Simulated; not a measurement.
# Li2ZrN3: from a guess to a relaxed structure, part 2 of 2

Where does this trial cell of Li2ZrN3 go when cell and atoms are let free?

DFT PBE, scalar-relativistic, plane waves, PAW.

## (4) Spin check on a coarse mesh

Contents of input.yaml:

```yaml
crystal:
  lattice:
    - [3.1355381767, 0.0, 0.0]
    - [0.0, 3.1355381767, 0.0]
    - [0.0, 0.0, 6.2571121541]
  atoms:
    - { symbol: Li, position: [0.0, 0.5, 0.6082682215] }
    - { symbol: Li, position: [0.5, 0.0, 0.3917317785] }
    - { symbol: Zr, position: [0.0, 0.0, 0.0], spin: 1.0 }
    - { symbol: "N", position: [0.5, 0.5, 0.0] }
    - { symbol: "N", position: [0.0, 0.5, 0.277654734] }
    - { symbol: "N", position: [0.5, 0.0, 0.722345266] }
basis:
  ecutwfc: 420
kpoints:
  mp_grid: { grid: [6, 6, 4] }
hamiltonian:
  xc: pbe
scf:
  occupations: { method: gaussian, width: 0.1 }
  lower_state_search: "off"
output:
  forces: true
  stress: true
  eigenvalues: true
  populations: true
magnetization:
  spin_polarized: true
```

Run with:

```console
$ dft run input.yaml --threads 1 --pin off --max-ram 2560MiB --backend cpu --events-out ev --progress --plain --runs-dir out
```

What it wrote, shortened:

```text
[...]
SCF converged after 19 iterations
Magnetization: -0.0000 μB (16.5000 up, 16.5000 down)
Absolute magnetization: 0.0000 μB (∫|ρ↑−ρ↓|, with the PAW one-centre terms)
Spin contamination: 0.0000 ħ² per cell (⟨S²⟩ above its minimum at these occupations)
Per-site moments (μB) at R_I (Å): [(-2.044561629402753e-7, 0.8533328392650757), (-2.044561631006562e-7, 0.8533328392650762), (6.810544741072212e-7, 0.9145786268082228), (-3.113015417008469e-6, 0.9145786268082228), (-1.291944687817618e-5, 0.8533328392650757), (-1.2919446878181101e-5, [...]
Free energy (F): -5746.035648 eV
[...]
E sigma→0 (E₀):  -5746.029209 eV
Entropy (-TS):   -0.012878 eV (-2.146 meV/atom)
Fermi energy:    8.498524 eV
[...]
--- Forces (eV/Å), atoms counted from 1 ---
  atom   1  Li     0.00000000    -0.00000000    -0.01243998
  atom   2  Li     0.00000000    -0.00000000     0.01243998
  atom   3  Zr    -0.00000000     0.00000000     0.00000000
  atom   4  N     -0.00000000     0.00000000     0.00000000
  atom   5  N     -0.00000000    -0.00000000     0.01410066
  atom   6  N     -0.00000000    -0.00000000    -0.01410066
[...]
--- Stress (GPa, compression-positive) ---
        0.011614       0.000000       0.000000
        0.000000       0.011614       0.000000
        0.000000       0.000000      -0.320522
  P = ⅓ Tr σ = -0.0991 GPa (-0.991 kbar)
--- Band table (eV; the first three rows and the last of 60) ---
[... band rows left out ...]
[...]
--- Löwdin populations: 6 sites ---
  site symbol       q [e]    m [muB]
     0     Li      2.3264     0.0000
     1     Li      2.3264     0.0000
     2     Zr     11.0605     0.0000
     3      N      5.4336    -0.0000
     4      N      5.8160    -0.0000
     5      N      5.8160    -0.0000
  spilling = 0.006701 (of n_electrons = 33.000000)
```

Run time: 37 s. Hardware: 1 thread of Intel Xeon at 2.50GHz (Skylake/Cascade Lake), shared host; peak memory 0.43 GiB.

By site:

```
atom  Löwdin electrons
 Li1              2.33
 Li2              2.33
 Zr3             11.06
  N4              5.43
  N5              5.82
  N6              5.82
```

The Löwdin counts miss 0.22 of the 33 electrons, which the atomic orbitals do not span, so they are no charges.

The same cell is solved with trial moments on Zr. The largest site moment that stays is 0.00 μB and the cell's total 0.00 μB. The workflow keeps spin only above 0.25 μB on a site, so the next run goes without spin.

## (5) Relaxation on the finer mesh

The end of the coarse run is made exact in the group found at a tolerance of 0.06 Å and reduced to its primitive cell.

Contents of input.yaml:

```yaml
crystal:
  lattice:
    - [3.1355381767, 0.0, 0.0]
    - [0.0, 3.1355381767, 0.0]
    - [0.0, 0.0, 6.2571121541]
  atoms:
    - { symbol: Li, position: [0.0, 0.5, 0.6082682215] }
    - { symbol: Li, position: [0.5, 0.0, 0.3917317785] }
    - { symbol: Zr, position: [0.0, 0.0, 0.0] }
    - { symbol: "N", position: [0.5, 0.5, 0.0] }
    - { symbol: "N", position: [0.0, 0.5, 0.277654734] }
    - { symbol: "N", position: [0.5, 0.0, 0.722345266] }
basis:
  ecutwfc: 420
kpoints:
  mp_grid: { grid: [12, 12, 6] }
hamiltonian:
  xc: pbe
scf:
  occupations: { method: gaussian, width: 0.1 }
output:
  forces: true
  stress: true
  eigenvalues: true
relax:
  adjacent_minimum: "off"
  f_tol: 0.01
  max_steps: 80
  cell: { stress_tol: 0.05 }
```

Run with:

```console
$ dft run input.yaml --threads 1 --pin off --max-ram 2560MiB --backend cpu --events-out ev --progress --plain --runs-dir out
```

What it wrote:

```text
Warning: RAYON_NUM_THREADS=1 ignored (pool sized by the plan → 1); use --threads N
[... 10 set-up lines as earlier in the session ...]
Crystal: 6 atoms, lattice volume = 61.517 Å³
Basis set: ecut = 420 eV, 1229 PW (Γ), exchange–correlation on 48×48×90 points (8 copies of the dense FFT grid, shifted against one another)
Bands: 23, of which v1, the nominal top of the filled ones, is band 17 counted from 1 (16 counted from 0)
[... 1 set-up line as earlier in the session ...]
Space group: P-4m2 (ITA 115), of the structure as read, at distance tolerance 3.9e-5 Å
k-points: 112 of 864 (time reversal used)
[... 10 set-up lines as earlier in the session ...]
SCF iter   1: F=—  HF=-5746.054075 eV  |F-HF|=—  |Δ(HF+E_count)|=         —  Δρ=9.53e-3  dr2=5.71e-2  ethr=1.77e-3  ⟨swp⟩=5.5  Hψ=11401  notcnv=0  defer=11
preconditioner: auto → Kerker (q_TF=auto, 2.459 Å⁻¹)  [metal: Δε(μ)=0.021 eV  Ē_g=9.684 eV  σ=0.100 eV  W_gap=0.12  n_scr=16 (ndim 8)  ℏωp=21.7 eV  f_vac=0.000  D(μ)=1.67/eV (n_scr^D=8)]
SCF iter   2: F=—  HF=-5746.048728 eV  |F-HF|=—  |Δ(HF+E_count)|=   5.35e-3  Δρ=4.87e-3  dr2=2.20e-2  ethr=1.73e-4  ⟨swp⟩=1.0  Hψ=3472  notcnv=0  defer=13
SCF iter   3: F=—  HF=-5746.045814 eV  |F-HF|=—  |Δ(HF+E_count)|=   2.91e-3  Δρ=9.21e-4  dr2=1.29e-3  ethr=6.65e-5  ⟨swp⟩=1.1  Hψ=2488  notcnv=0  defer=13
SCF iter   4: F=—  HF=-5746.045612 eV  |F-HF|=—  |Δ(HF+E_count)|=   2.03e-4  Δρ=2.22e-4  dr2=8.91e-5  ethr=3.90e-6  ⟨swp⟩=2.1  Hψ=2948  notcnv=0  defer=13
SCF iter   5: F=—  HF=-5746.045646 eV  |F-HF|=—  |Δ(HF+E_count)|=   3.48e-5  Δρ=7.38e-5  dr2=4.85e-6  ethr=2.70e-7  ⟨swp⟩=2.0  Hψ=3100  notcnv=0  defer=13
SCF iter   6: F=—  HF=-5746.045646 eV  |F-HF|=—  |Δ(HF+E_count)|=   4.89e-8  Δρ=1.87e-5  dr2=3.54e-7  ethr=1.47e-8  ⟨swp⟩=2.4  Hψ=3514  notcnv=0  defer=13
SCF iter   7: F=-5746.045646 eV  HF=-5746.045646 eV  |F-HF|=1.95e-9  |Δ(HF+E_count)|=   9.96e-9  Δρ=5.33e-6  dr2=2.01e-8  ethr=3.03e-10  ⟨swp⟩=7.8  Hψ=9265  notcnv=0
SCF 1 converged in 7 iterations: F = -5746.045646 eV  dr2 = 2.01e-8
relax step   1: F+E_penalty+E_count = -5746.04564626 eV  Δ(F+E_penalty+E_count) = +0.000e0 eV  max|allowed force component| = 4.835e-2 eV/Å  Δτ_max = 0.0000 Å  P = -0.024 GPa  Ω = 61.517 Å³  (7 SCF iters, dr2 threshold 1.00e-7 eV, accepted)
Crystal: 6 atoms, lattice volume = 61.543 Å³
[... 2 set-up lines as earlier in the session ...]
iter 1 solved again at ethr=1.03e-6 eV; its pass at ethr=3.10e-3 eV (dr2=3.40e-4 eV) is discarded
SCF iter   1: F=—  HF=-5746.045927 eV  |F-HF|=—  |Δ(HF+E_count)|=         —  Δρ=6.98e-4  dr2=3.46e-4  ethr=1.03e-6  ⟨swp⟩=2.0  Hψ=12204  notcnv=0
preconditioner: auto → Kerker (q_TF=auto, 2.459 Å⁻¹)  [metal: Δε(μ)=0.022 eV  Ē_g=9.714 eV  σ=0.100 eV  W_gap=0.12  n_scr=16 (ndim 8)  ℏωp=21.7 eV  f_vac=0.000  D(μ)=1.62/eV (n_scr^D=8)]
SCF iter   2: F=—  HF=-5746.045890 eV  |F-HF|=—  |Δ(HF+E_count)|=   3.67e-5  Δρ=3.86e-4  dr2=1.24e-4  ethr=1.03e-6  ⟨swp⟩=1.0  Hψ=2576  notcnv=0
SCF iter   3: F=—  HF=-5746.045894 eV  |F-HF|=—  |Δ(HF+E_count)|=   3.40e-6  Δρ=5.95e-5  dr2=9.24e-6  ethr=3.77e-7  ⟨swp⟩=2.1  Hψ=3246  notcnv=0
SCF iter   4: F=—  HF=-5746.045892 eV  |F-HF|=—  |Δ(HF+E_count)|=   2.11e-6  Δρ=2.58e-5  dr2=1.19e-6  ethr=2.80e-8  ⟨swp⟩=2.0  Hψ=3108  notcnv=0
iter 5 did not close the SCF: its close was put off for the readings that it lacked (scf_convergence_deferred on its scf_iter line)
SCF iter   5: F=-5746.045892 eV  HF=-5746.045892 eV  |F-HF|=3.19e-8  |Δ(HF+E_count)|=   1.18e-7  Δρ=7.50e-6  dr2=6.61e-8  ethr=3.60e-9  ⟨swp⟩=2.1  Hψ=3147  notcnv=0
SCF iter   6: F=-5746.045892 eV  HF=-5746.045892 eV  |F-HF|=3.84e-10  |Δ(HF+E_count)|=   2.24e-9  Δρ=1.85e-6  dr2=2.61e-9  ethr=2.00e-10  ⟨swp⟩=2.1  Hψ=7643  notcnv=0
SCF 2 converged in 6 iterations: F = -5746.045892 eV  dr2 = 2.61e-9
relax step   2: F+E_penalty+E_count = -5746.04589162 eV  Δ(F+E_penalty+E_count) = -2.454e-4 eV  max|allowed force component| = 1.631e-2 eV/Å  Δτ_max = 0.0056 Å  P = -0.049 GPa  Ω = 61.543 Å³  energy of the carried Pulay correction = -6.640e-5 eV  (6 SCF iters, dr2 threshold 2.40e-7 eV, accepted)
Crystal: 6 atoms, lattice volume = 61.492 Å³
iter 1 solved again at ethr=2.83e-8 eV; its pass at ethr=3.10e-3 eV (dr2=9.32e-6 eV) is discarded
SCF iter   1: F=—  HF=-5746.046105 eV  |F-HF|=—  |Δ(HF+E_count)|=         —  Δρ=2.14e-4  dr2=1.03e-5  ethr=2.83e-8  ⟨swp⟩=2.0  Hψ=12301  notcnv=0
preconditioner: auto → Kerker (q_TF=auto, 2.459 Å⁻¹)  [metal: Δε(μ)=0.019 eV  Ē_g=9.712 eV  σ=0.100 eV  W_gap=0.11  n_scr=16 (ndim 8)  ℏωp=21.7 eV  f_vac=0.000  D(μ)=1.62/eV (n_scr^D=8)]
SCF iter   2: F=—  HF=-5746.046144 eV  |F-HF|=—  |Δ(HF+E_count)|=   3.88e-5  Δρ=1.20e-4  dr2=3.70e-6  ethr=2.83e-8  ⟨swp⟩=2.1  Hψ=4182  notcnv=0
iter 3 did not close the SCF: its close was put off for the readings that it lacked (scf_convergence_deferred on its scf_iter line)
SCF iter   3: F=-5746.046145 eV  HF=-5746.046145 eV  |F-HF|=1.17e-8  |Δ(HF+E_count)|=   7.03e-7  Δρ=1.32e-5  dr2=1.17e-7  ethr=1.12e-8  ⟨swp⟩=2.2  Hψ=3627  notcnv=0
iter 4 did not close the SCF: its close was put off for the readings that it lacked (scf_convergence_deferred on its scf_iter line)
SCF iter   4: F=-5746.046145 eV  HF=-5746.046145 eV  |F-HF|=6.50e-9  |Δ(HF+E_count)|=   1.10e-8  Δρ=3.88e-6  dr2=2.07e-8  ethr=3.53e-10  ⟨swp⟩=2.6  Hψ=3581  notcnv=0
iter 5 did not close the SCF: its close was put off for the readings that it lacked (scf_convergence_deferred on its scf_iter line)
SCF iter   5: F=-5746.046145 eV  HF=-5746.046145 eV  |F-HF|=1.20e-9  |Δ(HF+E_count)|=   1.17e-9  Δρ=1.40e-6  dr2=2.75e-9  ethr=6.26e-11  ⟨swp⟩=2.0  Hψ=4250  notcnv=0
SCF iter   6: F=-5746.046145 eV  HF=-5746.046145 eV  |F-HF|=1.16e-10  |Δ(HF+E_count)|=  5.46e-12  Δρ=4.66e-7  dr2=2.90e-10  ethr=8.34e-12  ⟨swp⟩=1.0  Hψ=6323  notcnv=0
SCF 3 converged in 6 iterations: F = -5746.046145 eV  dr2 = 2.90e-10
relax step   3: F+E_penalty+E_count = -5746.04614496 eV  Δ(F+E_penalty+E_count) = -2.533e-4 eV  max|allowed force component| = 4.049e-3 eV/Å  Δτ_max = 0.0017 Å  P = -0.008 GPa  Ω = 61.492 Å³  energy of the carried Pulay correction = +6.779e-5 eV  (6 SCF iters, dr2 threshold 1.94e-7 eV, accepted)
Crystal: 6 atoms, lattice volume = 61.482 Å³
iter 1 solved again at ethr=1.50e-8 eV; its pass at ethr=3.10e-3 eV (dr2=4.93e-6 eV) is discarded
SCF iter   1: F=—  HF=-5746.046141 eV  |F-HF|=—  |Δ(HF+E_count)|=         —  Δρ=6.75e-5  dr2=4.98e-6  ethr=1.50e-8  ⟨swp⟩=2.3  Hψ=11755  notcnv=0
preconditioner: auto → Kerker (q_TF=auto, 2.460 Å⁻¹)  [metal: Δε(μ)=0.020 eV  Ē_g=9.713 eV  σ=0.100 eV  W_gap=0.11  n_scr=16 (ndim 8)  ℏωp=21.7 eV  f_vac=0.000  D(μ)=1.62/eV (n_scr^D=8)]
SCF iter   2: F=—  HF=-5746.046178 eV  |F-HF|=—  |Δ(HF+E_count)|=   3.73e-5  Δρ=4.02e-5  dr2=2.47e-6  ethr=1.50e-8  ⟨swp⟩=2.0  Hψ=4237  notcnv=0
SCF iter   3: F=—  HF=-5746.046178 eV  |F-HF|=—  |Δ(HF+E_count)|=   4.16e-7  Δρ=9.84e-6  dr2=7.77e-8  ethr=7.49e-9  ⟨swp⟩=1.3  Hψ=2609  notcnv=0
SCF iter   4: F=—  HF=-5746.046178 eV  |F-HF|=—  |Δ(HF+E_count)|=   2.89e-9  Δρ=3.48e-6  dr2=1.80e-8  ethr=2.35e-10  ⟨swp⟩=2.3  Hψ=3540  notcnv=0
iter 5 did not close the SCF: its close was put off for the readings that it lacked (scf_convergence_deferred on its scf_iter line)
SCF iter   5: F=-5746.046178 eV  HF=-5746.046178 eV  |F-HF|=3.35e-10  |Δ(HF+E_count)|=   1.50e-9  Δρ=1.03e-6  dr2=1.33e-9  ethr=5.47e-11  ⟨swp⟩=2.1  Hψ=3197  notcnv=0
SCF iter   6: F=-5746.046178 eV  HF=-5746.046178 eV  |F-HF|=2.55e-11  |Δ(HF+E_count)|=  1.26e-10  Δρ=2.51e-7  dr2=3.24e-11  ethr=4.04e-12  ⟨swp⟩=2.0  Hψ=6992  notcnv=0
SCF 4 converged in 6 iterations: F = -5746.046178 eV  dr2 = 3.24e-11
relax step   4: F+E_penalty+E_count = -5746.04617783 eV  Δ(F+E_penalty+E_count) = -3.287e-5 eV  max|allowed force component| = 2.382e-3 eV/Å  Δτ_max = 0.0004 Å  P = -0.004 GPa  Ω = 61.482 Å³  energy of the carried Pulay correction = +9.328e-5 eV  (6 SCF iters, dr2 threshold 7.11e-9 eV, accepted)
[... 1 set-up line as earlier in the session ...]
iter 1 solved again at ethr=5.21e-8 eV; its pass at ethr=3.10e-3 eV (dr2=1.72e-5 eV) is discarded
SCF iter   1: F=—  HF=-5746.046080 eV  |F-HF|=—  |Δ(HF+E_count)|=         —  Δρ=8.30e-6  dr2=1.35e-8  ethr=5.21e-8  ⟨swp⟩=3.0  Hψ=17356  notcnv=0
preconditioner: auto → Kerker (q_TF=auto, 2.460 Å⁻¹)  [metal: Δε(μ)=0.019 eV  Ē_g=9.712 eV  σ=0.100 eV  W_gap=0.11  n_scr=16 (ndim 8)  ℏωp=21.7 eV  f_vac=0.000  D(μ)=1.62/eV (n_scr^D=8)]
SCF iter   2: F=—  HF=-5746.046117 eV  |F-HF|=—  |Δ(HF+E_count)|=   3.72e-5  Δρ=3.76e-6  dr2=1.93e-9  ethr=4.08e-11  ⟨swp⟩=3.0  Hψ=6009  notcnv=0
SCF iter   3: F=—  HF=-5746.046117 eV  |F-HF|=—  |Δ(HF+E_count)|=   2.50e-9  Δρ=2.54e-6  dr2=8.70e-10  ethr=5.85e-12  ⟨swp⟩=1.0  Hψ=2576  notcnv=0
SCF iter   4: F=—  HF=-5746.046117 eV  |F-HF|=—  |Δ(HF+E_count)|=   2.28e-9  Δρ=3.96e-7  dr2=6.39e-11  ethr=2.64e-12  ⟨swp⟩=2.0  Hψ=4311  notcnv=0
iter 5 did not close the SCF: its close was put off for the readings that it lacked (scf_convergence_deferred on its scf_iter line)
SCF iter   5: F=-5746.046117 eV  HF=-5746.046117 eV  |F-HF|=1.82e-12  |Δ(HF+E_count)|=  3.82e-11  Δρ=1.69e-7  dr2=1.83e-11  ethr=1.00e-12  ⟨swp⟩=1.0  Hψ=2576  notcnv=0
iter 6 did not close the SCF: its close was put off for the readings that it lacked (scf_convergence_deferred on its scf_iter line)
SCF iter   6: F=-5746.046117 eV  HF=-5746.046117 eV  |F-HF|=0.00e0  |Δ(HF+E_count)|=  1.82e-12  Δρ=1.06e-7  dr2=5.23e-12  ethr=1.00e-12  ⟨swp⟩=1.0  Hψ=2576  notcnv=0
iter 7 did not close the SCF: its close was put off for the readings that it lacked (scf_convergence_deferred on its scf_iter line)
SCF iter   7: F=-5746.046117 eV  HF=-5746.046117 eV  |F-HF|=0.00e0  |Δ(HF+E_count)|=  1.82e-12  Δρ=3.51e-8  dr2=4.83e-13  ethr=1.00e-12  ⟨swp⟩=1.0  Hψ=2576  notcnv=0
iter 8 did not close the SCF: its close was put off for the readings that it lacked (scf_convergence_deferred on its scf_iter line)
SCF iter   8: F=-5746.046117 eV  HF=-5746.046117 eV  |F-HF|=0.00e0  |Δ(HF+E_count)|=  1.82e-12  Δρ=8.92e-9  dr2=3.37e-14  ethr=1.00e-12  ⟨swp⟩=1.0  Hψ=2576  notcnv=0
SCF iter   9: F=-5746.046117 eV  HF=-5746.046117 eV  |F-HF|=1.82e-12  |Δ(HF+E_count)|=  1.82e-12  Δρ=2.82e-9  dr2=3.19e-15  ethr=1.00e-12  ⟨swp⟩=1.0  Hψ=5601  notcnv=0
SCF 5 converged in 9 iterations: F = -5746.046117 eV  dr2 = 3.19e-15
relax step   5: F+E_penalty+E_count = -5746.04611710 eV  Δ(F+E_penalty+E_count) = +6.073e-5 eV  max|allowed force component| = 2.391e-3 eV/Å  Δτ_max = 0.0000 Å  P = -0.006 GPa  Ω = 61.482 Å³  stress off target by 1.27e-2 GPa  SCF on the basis re-selected at this cell (its energy is not comparable with the rows above)  (9 SCF iters)
basis re-selected at this cell: Δ(F+E_penalty+E_count) = +6.073e-5 eV, ΔP = -0.002 GPa vs the last step (what re-selecting the basis moved, of the pressure what is left beyond the Pulay correction that the steps carried, after the strain that the cell walked since its last selection, with what the two solves' SCF thresholds leave and, on support functions, any second-order correction that the steps lacked; it is no measure of the basis error at this ecutwfc). This SCF's stress stands 1.27e-2 GPa from its target on what of the cell is left free (relax.cell.stress_tol is 5.00e-2 GPa) and its largest allowed force component is 2.39e-3 eV/Å (relax.f_tol is 1.00e-2 eV/Å): within both
SCF converged after 9 iterations
Free energy (F): -5746.046117 eV
Harris-Foulkes:  -5746.046117 eV  (|F-HF|=1.82e-12)
Internal energy: -5746.038000 eV  (E = F + TS)
E sigma→0 (E₀):  -5746.042059 eV
Entropy (-TS):   -0.008117 eV (-1.353 meV/atom)
Fermi energy:    8.546945 eV
--- Per-component energies (eV) ---
  E_band       = -258.086304
  E_kinetic    = 761.191641
  E_local      = -1666.536424  (includes V_loc(G=0)·N_el)
  E_nonlocal   = 149.580549
  E_hartree    = 552.317395
  E_xc         = -363.729989
  E_vxc        = -448.089142  (∫ρ·V_xc dr)
  E_paw        = -3374.412123  (= ΣΔE_a)
  E_vpaw       = -158.868083  (= ΣTr[D̂ρ^β])
  E_aug_tail   = 0.000363  (compensation charges beyond the density's cutoff)
  E_ewald      = -1804.449413
  E_smearing   = -0.008117  (= −TS)
  E_closure    = -0.000000  (closes the sum)
  Σ components = -5746.046117   (vs F -5746.046117, Δ=0.00e0)
--- Forces (eV/Å), atoms counted from 1 ---
  atom   1  Li     0.00000000     0.00000000    -0.00239105
  atom   2  Li     0.00000000     0.00000000     0.00239105
  atom   3  Zr     0.00000000     0.00000000     0.00000000
  atom   4  N      0.00000000     0.00000000     0.00000000
  atom   5  N      0.00000000     0.00000000    -0.00002080
  atom   6  N      0.00000000     0.00000000     0.00002080
  max |Σ_I F_I| component: 3.31e-16 eV/Å
--- Stress (GPa, compression-positive) ---
       -0.003030       0.000000       0.000000
        0.000000      -0.003030      -0.000000
        0.000000      -0.000000      -0.012673
  P = ⅓ Tr σ = -0.0062 GPa (-0.062 kbar)
--- Band table (eV; the first three rows and the last of 112) ---
  k-point 0: bands = ["-39.2258", "-35.9094", "-35.8371", "-17.3338", "-17.0972", "-17.0972", "-6.6616", "-3.8932", "-3.3249", "5.7603", "6.4291", "6.6356", "6.6356", "6.8314", "7.5672", "7.5672", "9.0355", "9.0355", "11.7851", "12.0597", "12.9821", "14.4139", "14.4139"]
  k-point 1: bands = ["-39.2258", "-35.9095", "-35.8370", "-17.3337", "-17.0971", "-17.0971", "-6.6561", "-3.9666", "-3.2469", "5.3713", "6.6454", "6.6454", "6.8113", "6.9698", "7.5110", "7.5110", "9.1131", "9.1131", "11.5294", "12.0892", "12.9822", "14.3612", "14.3612"]
  k-point 2: bands = ["-39.2258", "-35.9097", "-35.8369", "-17.3335", "-17.0971", "-17.0971", "-6.6451", "-4.0799", "-3.1242", "4.9727", "6.6668", "6.6668", "6.8199", "7.4071", "7.4071", "7.6898", "9.2586", "9.2586", "10.9772", "12.1410", "12.9824", "14.2542", "14.2542"]
  k-point 111: bands = ["-39.0787", "-35.8627", "-35.8627", "-17.7701", "-17.7701", "-17.0976", "-5.7558", "-3.3204", "-3.3204", "4.2284", "5.7328", "5.8804", "5.8804", "6.0654", "7.3722", "7.3722", "7.4093", "9.2008", "12.6078", "12.6078", "14.9100", "15.0354", "15.8354"]
--- Relaxed structure (4 steps of the walk, 4 accepted, 1 SCFs on fresh bases) ---
  F+E_penalty+E_count = -5746.04611710 eV   max|allowed force component| = 2.391e-3 eV/Å   (the final SCF, on the basis selected at the relaxed cell)
  cell:  # Å, volume = 61.4822 Å³
    - [3.1331765159020444, -6.501428641351292e-34, -2.7793375263849337e-19]
    - [-5.736554683545258e-34, 3.1331765159020444, 3.6713949974689646e-33]
    - [-5.546297202157548e-19, 7.326439343609667e-33, 6.26295638407253]
  atoms:
    - { symbol: Li, position: [3.765830296325538e-20, 0.5, 0.6075883158346118] }
    - { symbol: Li, position: [0.5, -3.429430053209937e-34, 0.3924116841653881] }
    - { symbol: Zr, position: [3.9028961426456365e-33, -9.725249404625194e-35, -1.4439597503659194e-21] }
    - { symbol: N, position: [0.5, 0.5, -1.4439597503656046e-21] }
    - { symbol: N, position: [-3.375179969330639e-20, 0.5, 0.278264109304323] }
    - { symbol: N, position: [0.5, 5.169737841406023e-34, 0.7217358906956769] }
```

It took 3 min on 1 thread of Intel Xeon at 2.50GHz (Skylake/Cascade Lake), shared host; peak memory 0.5 GiB.

Step by step:

| step | E - E(step 1) (eV/cell) | largest force component (eV/Å) | pressure (GPa) | volume (Å³) |
| --- | --- | --- | --- | --- |
| 1 | 0.0000 | 0.0484 | -0.02 | 61.52 |
| 2 | -0.0002 | 0.0163 | -0.05 | 61.54 |
| 3 | -0.0005 | 0.0040 | -0.01 | 61.49 |
| 4 | -0.0005 | 0.0024 | 0.00 | 61.48 |
| 5 | -0.0005 | 0.0024 | -0.01 | 61.48 |

Step 1 is the start. Step 5 repeats the geometry before it on a plane-wave basis chosen anew for that cell, so its energy need not be comparable with the rows above.

|  | before | after | change |
| --- | --- | --- | --- |
| a (Å) | 3.136 | 3.133 | -0.1 % |
| b (Å) | 3.136 | 3.133 | -0.1 % |
| c (Å) | 6.257 | 6.263 | +0.1 % |
| volume (Å³/atom) | 10.25 | 10.25 | -0.1 % |
| shortest distance (Å) | 2.069 | 2.063 | -0.3 % |
| space group (0.01 Å) | P-4m2 | P-4m2 | same |

The run keeps the 8 symmetry operations of the start, so it could not have lowered the symmetry.

## (6) What came out

This closing draws on all 2 parts. Changes of volume or cell count from the first structure of part 1.

| quantity | value |
| --- | --- |
| symmetry at the end (tolerance 0.05 Å) | space group P-4m2 (No. 115) |
| conventional cell | a = 3.133 Å, b = 3.133 Å, c = 6.263 Å, α = 90.00°, β = 90.00°, γ = 90.00° |
| volume | 10.25 Å³/atom |
| energy over the elements (uncorrected; H, N, O, F and Cl as molecules) | -0.13 eV/atom |
| gap on the mesh | none (metal) |

In words: The space group P-4m2 (No. 115) is kept, and the volume per atom shrinks by 5.3 % from the first guess. It lies below the elements, which doesn't yet make it stable: competing phases were not computed in this session. No finished test with a distortion of lower symmetry is shown, so the end may be a saddle point. A spin-polarised run here lost its starting moments, which speaks against magnetism, though one start doesn't rule it out. Other magnetic orders were not searched.
